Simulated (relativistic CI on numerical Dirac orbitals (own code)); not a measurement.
# Cm XLI (Cm⁴⁰⁺): levels and lines, part 2 of 2

Aim: the low levels of Cm⁴⁰⁺, their labels and the strongest lines; runs with one setting changed show what the result hangs on.

Calculated with an in-house relativistic CI code, version 2; Dirac-Coulomb-Breit CI, KLI orbitals optimised for each configuration. The steps go on from the part before.

### Step 3. Correlation estimate p86

The run's settings:

```ini
atom Cm  Z=96  charge=40  electrons=56
nucleus A=247  rms_radius_fm=5.8153
hamiltonian dirac-coulomb  breit=on  qed=on  c_scale=1
orbitals kli  potential=per-configuration
slater_scale 1
correlation p86
mixing on
configurations
  [Kr] 4d10 4f10
  [Kr] 4d9 4f11
  [Kr] 4d10 4f9 5s
  [Kr] 4d8 4f12
  [Kr] 4d10 4f8 5s2
  [Ar] 3d10 4s2 4p5 4d10 4f11
  [Ar] 3d10 4s 4p6 4d10 4f11
  [Ar] 3d10 4s2 4p4 4d10 4f12
  [Ar] 3d10 4s2 4p5 4d9 4f12
  [Ar] 3d10 4p6 4d10 4f12
  [Ar] 3d10 4s 4p6 4d9 4f12
end
```

Main fields:

```text
status: converged
levels [i, E_cm, J2, conf, term, w_term, w_jj]:
  - [0, 0, 16, "4s2 4p6 4d10 4f10", "5I", 0.5827, 0.9349]
  - [1, 50007.225, 10, "4s2 4p6 4d10 4f10", "3G", 0.4736, 0.9555]
  - [2, 57936.272, 4, "4s2 4p6 4d10 4f10", "3D", 0.2948, 0.9834]
  - [3, 79901.89, 12, "4s2 4p6 4d10 4f10", "3H", 0.4761, 0.8414]
  - [4, 93749.588, 8, "4s2 4p6 4d10 4f10", "3F", 0.4903, 0.8887]
  - [5, 101532.84, 8, "4s2 4p6 4d10 4f10", "3F", 0.3605, 0.901]
  - [6, 115018.17, 14, "4s2 4p6 4d10 4f10", "5I", 0.7878, 0.9538]
  - [7, 135695.91, 4, "4s2 4p6 4d10 4f10", "1D", 0.2714, 0.7633]
  - [8, 146896.25, 16, "4s2 4p6 4d10 4f10", "5I", 0.3342, 0.8941]
  - [9, 160716.95, 10, "4s2 4p6 4d10 4f10", "5F", 0.3587, 0.929]
  - [10, 164985.8, 8, "4s2 4p6 4d10 4f10", "3G", 0.3626, 0.9654]
  - [11, 168544.8, 12, "4s2 4p6 4d10 4f10", "5G", 0.47, 0.8596]
  - [12, 174135.87, 6, "4s2 4p6 4d10 4f10", "5F", 0.4645, 0.97]
  - [13, 174984.48, 2, "4s2 4p6 4d10 4f10", "3D", 0.522, 0.9864]
  - [14, 178356.8, 4, "4s2 4p6 4d10 4f10", "3F", 0.3377, 0.9228]
  - [15, 180146.67, 18, "4s2 4p6 4d10 4f10", "3L", 0.8058, 0.9968]
  - "... 184 more rows left out ..."
n_levels_all: 2989
total_energy [Ha]: -30368.134124
configurations [conf, odd, states, E_av_cm, breit_Ha, qed_Ha, corr_Ha]:
  - ["4s2 4p6 4d10 4f10", 0, 1001, 334320, 43.36, 31.14, -4.571]
  - ["4s2 4p6 4d9 4f11", 1, 3640, 3.53465e+06, 43.3, 31.14, -4.568]
  - ["4s2 4p6 4d10 4f9 5s", 1, 4004, 2.74293e+06, 43.4, 31.19, -4.514]
  - ["4s2 4p6 4d8 4f12", 0, 4095, 6.76123e+06, 43.25, 31.14, -4.564]
  - ["4s2 4p6 4d10 4f8 5s2", 0, 3003, 5.26839e+06, 43.44, 31.25, -4.466]
  - ["4s2 4p5 4d10 4f11", 0, 2184, 6.97531e+06, 43.21, 31.12, -4.561]
  - ["4s 4p6 4d10 4f11", 1, 728, 1.01314e+07, 43.22, 31.01, -4.558]
  - ["4s2 4p4 4d10 4f12", 0, 1365, 1.36234e+07, 43.06, 31.1, -4.551]
  - ["4s2 4p5 4d9 4f12", 1, 5460, 1.01752e+07, 43.15, 31.12, -4.557]
  - ["4p6 4d10 4f12", 0, 91, 1.99582e+07, 43.09, 30.88, -4.546]
  - ["4s 4p6 4d9 4f12", 0, 1820, 1.33337e+07, 43.17, 31.01, -4.555]
ionisation_energy [eV]: 1871.02
```

Wall time 1.2 s (1 thread, shared host).

Shifts of the excitation energies against the main run, counted from its lowest level (cm⁻¹):

```csv
level,main run,shift
4f10 [4f7/2^4] J=5,50006,+1.2
4f10 [4f7/2^4] J=2,57935,+1.6
4f10 [4f7/2^4] J=6,79901,+1.2
4f10 [4f7/2^4] J=4,93748,+1.8
4f10 [4f7/2^4] J=4 (ii),101531,+1.8
4f10 5I7,115018,-0.1
4f10 [4f7/2^4] J=2 (ii),135694,+2.2
4f10 [4f5/2^5 4f7/2^5] J=8,146896,-0.1
4f10 [4f5/2^5 4f7/2^5] J=5,160716,+0.7
4f10 [4f5/2^5 4f7/2^5] J=4,164985,+1.0
4f10 [4f5/2^5 4f7/2^5] J=6,168544,+0.5
4f10 [4f5/2^5 4f7/2^5] J=3,174135,+1.2
```

### Step 4. Without the Breit term

Changes to the settings of step 3:

```diff
@@ -2,6 +2,6 @@
 nucleus A=247  rms_radius_fm=5.8153
-hamiltonian dirac-coulomb  breit=on  qed=on  c_scale=1
+hamiltonian dirac-coulomb  breit=off  qed=on  c_scale=1
 orbitals kli  potential=per-configuration
 slater_scale 1
-correlation p86
+correlation none
 mixing on
```

Main fields:

```text
status: converged
levels [i, E_cm, J2, conf, term, w_term, w_jj]:
  - [0, 0, 16, "4s2 4p6 4d10 4f10", "5I", 0.5722, 0.9404]
  - [1, 46543.105, 10, "4s2 4p6 4d10 4f10", "3G", 0.4739, 0.9583]
  - [2, 52679.672, 4, "4s2 4p6 4d10 4f10", "3D", 0.2944, 0.9845]
  - [3, 77283.725, 12, "4s2 4p6 4d10 4f10", "3H", 0.477, 0.8528]
  - [4, 89316.014, 8, "4s2 4p6 4d10 4f10", "3F", 0.4906, 0.8958]
  - [5, 97022.935, 8, "4s2 4p6 4d10 4f10", "3F", 0.3636, 0.9073]
  - [6, 117702.42, 14, "4s2 4p6 4d10 4f10", "5I", 0.7814, 0.9572]
  - [7, 130559.03, 4, "4s2 4p6 4d10 4f10", "1D", 0.275, 0.7862]
  - [8, 151026.05, 16, "4s2 4p6 4d10 4f10", "5I", 0.3412, 0.9029]
  - [9, 161257.86, 10, "4s2 4p6 4d10 4f10", "5F", 0.3592, 0.9339]
  - [10, 164792.95, 8, "4s2 4p6 4d10 4f10", "3G", 0.3627, 0.9677]
  - [11, 170212.71, 12, "4s2 4p6 4d10 4f10", "5G", 0.4661, 0.8704]
  - [12, 173405.27, 6, "4s2 4p6 4d10 4f10", "5F", 0.4627, 0.9718]
  - [13, 173602.28, 2, "4s2 4p6 4d10 4f10", "3D", 0.5237, 0.9872]
  - [14, 176835.04, 4, "4s2 4p6 4d10 4f10", "5S", 0.3424, 0.9329]
  - [15, 186498.33, 18, "4s2 4p6 4d10 4f10", "3L", 0.8033, 0.9971]
  - "... 184 more rows left out ..."
n_levels_all: 2989
total_energy [Ha]: -30406.94014
configurations [conf, odd, states, E_av_cm, breit_Ha, qed_Ha, corr_Ha]:
  - ["4s2 4p6 4d10 4f10", 0, 1001, 338825, 43.36, 31.14, "-"]
  - ["4s2 4p6 4d9 4f11", 1, 3640, 3.55057e+06, 43.3, 31.14, "-"]
  - ["4s2 4p6 4d10 4f9 5s", 1, 4004, 2.72607e+06, 43.4, 31.19, "-"]
  - ["4s2 4p6 4d8 4f12", 0, 4095, 6.7883e+06, 43.25, 31.14, "-"]
  - ["4s2 4p6 4d10 4f8 5s2", 0, 3003, 5.23201e+06, 43.44, 31.25, "-"]
  - ["4s2 4p5 4d10 4f11", 0, 2184, 7.01018e+06, 43.21, 31.12, "-"]
  - ["4s 4p6 4d10 4f11", 1, 728, 1.01623e+07, 43.22, 31.01, "-"]
  - ["4s2 4p4 4d10 4f12", 0, 1365, 1.36883e+07, 43.06, 31.1, "-"]
  - ["4s2 4p5 4d9 4f12", 1, 5460, 1.02213e+07, 43.15, 31.12, "-"]
  - ["4p6 4d10 4f12", 0, 91, 2.0015e+07, 43.09, 30.88, "-"]
  - ["4s 4p6 4d9 4f12", 0, 1820, 1.33758e+07, 43.17, 31.01, "-"]
ionisation_energy [eV]: 1868.85
```

It took 0.94 s on 1 thread, shared host.

How the levels moved (cm⁻¹, from the main run's lowest level):

```csv
level,main run,shift
4f10 [4f7/2^4] J=5,50006,-3462.9
4f10 [4f7/2^4] J=2,57935,-5255.0
4f10 [4f7/2^4] J=6,79901,-2616.9
4f10 [4f7/2^4] J=4,93748,-4431.7
4f10 [4f7/2^4] J=4 (ii),101531,-4508.1
4f10 5I7,115018,+2684.2
4f10 [4f7/2^4] J=2 (ii),135694,-5134.7
4f10 [4f5/2^5 4f7/2^5] J=8,146896,+4129.7
4f10 [4f5/2^5 4f7/2^5] J=5,160716,+541.6
4f10 [4f5/2^5 4f7/2^5] J=4,164985,-191.8
4f10 [4f5/2^5 4f7/2^5] J=6,168544,+1668.4
4f10 [4f5/2^5 4f7/2^5] J=3,174135,-729.4
```

### Step 5. One common potential

Changes to the settings of step 4:

```diff
@@ -2,4 +2,4 @@
 nucleus A=247  rms_radius_fm=5.8153
-hamiltonian dirac-coulomb  breit=off  qed=on  c_scale=1
-orbitals kli  potential=per-configuration
+hamiltonian dirac-coulomb  breit=on  qed=on  c_scale=1
+orbitals kli  potential=mean
 slater_scale 1
```

Main fields:

```text
status: converged
levels [i, E_cm, J2, conf, term, w_term, w_jj]:
  - [0, 0, 16, "4s2 4p6 4d10 4f10", "5I", 0.5836, 0.9345]
  - [1, 50129.961, 10, "4s2 4p6 4d10 4f10", "3G", 0.4735, 0.9552]
  - [2, 58098.101, 4, "4s2 4p6 4d10 4f10", "3D", 0.2948, 0.9833]
  - [3, 80011.967, 12, "4s2 4p6 4d10 4f10", "3H", 0.476, 0.8402]
  - [4, 93920.125, 8, "4s2 4p6 4d10 4f10", "3F", 0.49, 0.888]
  - [5, 101727.98, 8, "4s2 4p6 4d10 4f10", "3F", 0.3603, 0.9003]
  - [6, 114724.05, 14, "4s2 4p6 4d10 4f10", "5I", 0.7883, 0.9535]
  - [7, 135880.47, 4, "4s2 4p6 4d10 4f10", "1D", 0.2709, 0.761]
  - [8, 146694.96, 16, "4s2 4p6 4d10 4f10", "5I", 0.3336, 0.8934]
  - [9, 160504.76, 10, "4s2 4p6 4d10 4f10", "5F", 0.3584, 0.9285]
  - [10, 164814.34, 8, "4s2 4p6 4d10 4f10", "3G", 0.3624, 0.9651]
  - [11, 168343.87, 12, "4s2 4p6 4d10 4f10", "5G", 0.4707, 0.8584]
  - [12, 173977.5, 6, "4s2 4p6 4d10 4f10", "5F", 0.4652, 0.9698]
  - [13, 174842.27, 2, "4s2 4p6 4d10 4f10", "3D", 0.5218, 0.9863]
  - [14, 178242.96, 4, "4s2 4p6 4d10 4f10", "3F", 0.3384, 0.9217]
  - [15, 179988.23, 18, "4s2 4p6 4d10 4f10", "3L", 0.8059, 0.9967]
  - "... 184 more rows left out ..."
n_levels_all: 2989
total_energy [Ha]: -30363.546171
configurations [conf, odd, states, E_av_cm, breit_Ha, qed_Ha, corr_Ha]:
  - ["4s2 4p6 4d10 4f10", 0, 1001, 334084, 43.37, 31.14, "-"]
  - ["4s2 4p6 4d9 4f11", 1, 3640, 3.53333e+06, 43.31, 31.14, "-"]
  - ["4s2 4p6 4d10 4f9 5s", 1, 4004, 2.73053e+06, 43.38, 31.19, "-"]
  - ["4s2 4p6 4d8 4f12", 0, 4095, 6.75989e+06, 43.25, 31.14, "-"]
  - ["4s2 4p6 4d10 4f8 5s2", 0, 3003, 5.27026e+06, 43.39, 31.24, "-"]
  - ["4s2 4p5 4d10 4f11", 0, 2184, 6.97099e+06, 43.21, 31.12, "-"]
  - ["4s 4p6 4d10 4f11", 1, 728, 1.01251e+07, 43.22, 31.01, "-"]
  - ["4s2 4p4 4d10 4f12", 0, 1365, 1.36159e+07, 43.05, 31.09, "-"]
  - ["4s2 4p5 4d9 4f12", 1, 5460, 1.01707e+07, 43.15, 31.11, "-"]
  - ["4p6 4d10 4f12", 0, 91, 1.99464e+07, 43.08, 30.87, "-"]
  - ["4s 4p6 4d9 4f12", 0, 1820, 1.33268e+07, 43.16, 31.01, "-"]
```

Wall time 0.98 s (1 thread, shared host).

How the levels moved (cm⁻¹, from the main run's lowest level):

```csv
level,main run,shift
4f10 [4f7/2^4] J=5,50006,+123.9
4f10 [4f7/2^4] J=2,57935,+163.4
4f10 [4f7/2^4] J=6,79901,+111.3
4f10 [4f7/2^4] J=4,93748,+172.4
4f10 [4f7/2^4] J=4 (ii),101531,+196.9
4f10 5I7,115018,-294.2
4f10 [4f7/2^4] J=2 (ii),135694,+186.7
4f10 [4f5/2^5 4f7/2^5] J=8,146896,-201.4
4f10 [4f5/2^5 4f7/2^5] J=5,160716,-211.5
4f10 [4f5/2^5 4f7/2^5] J=4,164985,-170.4
4f10 [4f5/2^5 4f7/2^5] J=6,168544,-200.5
4f10 [4f5/2^5 4f7/2^5] J=3,174135,-157.2
```

### Step 6. The runs side by side

This closing draws on all 2 parts.

| run | time | mean size of shift, levels followed (cm⁻¹) | lowest level | ionisation energy (eV) |
| --- | --- | --- | --- | --- |
| main run | 1.2 s | 0 | 4f10 [4f7/2^4] J=8 | 1868.7 |
| correlation estimate p86 | 1.2 s | 1.1 | 4f10 [4f7/2^4] J=8 | 1871.0 |
| without the Breit term | 0.94 s | 2946 | 4f10 [4f7/2^4] J=8 | 1868.9 |
| one common potential | 0.98 s | 182 | 4f10 [4f7/2^4] J=8 | - |

The tabulated theoretical ionisation energy (NIST) is 1810 eV.

### Step 7. Outcome

```
                                                                         quantity                                                value
                                                                     lowest level                                   4f10 [4f7/2^4] J=8
                                                                 first excitation                       4f10 [4f7/2^4] J=5, 50006 cm⁻¹
                                                 lowest level of the other parity                  4f9 5s [4f7/2^3 5s] J=8°, 288.68 eV
                                                              levels in the model                                                 2989
fastest E1 line (by rate) to the lowest level among the lowest 200 of 2989 levels  3.831 nm, from 4f9 5s [4f5/2^5 4f7/2^4 5s] J=8° (v)
                                                                ionisation energy                                            1868.7 eV
                                  ionisation energy, tabulated theoretical (NIST)                                              1810 eV
```

In words: 4f10 [4f7/2^4] J=8 comes out lowest; its LS label holds 58 % and its jj label 93 %; over the low levels the means are 44 and 92 %, so jj coupling describes them better. The ionisation energy agrees with the tabulated theoretical value within its uncertainty of 90 eV. The largest mover is «without the Breit term» (2946 cm⁻¹ on average). Lifetimes count radiative decay inside the model alone.
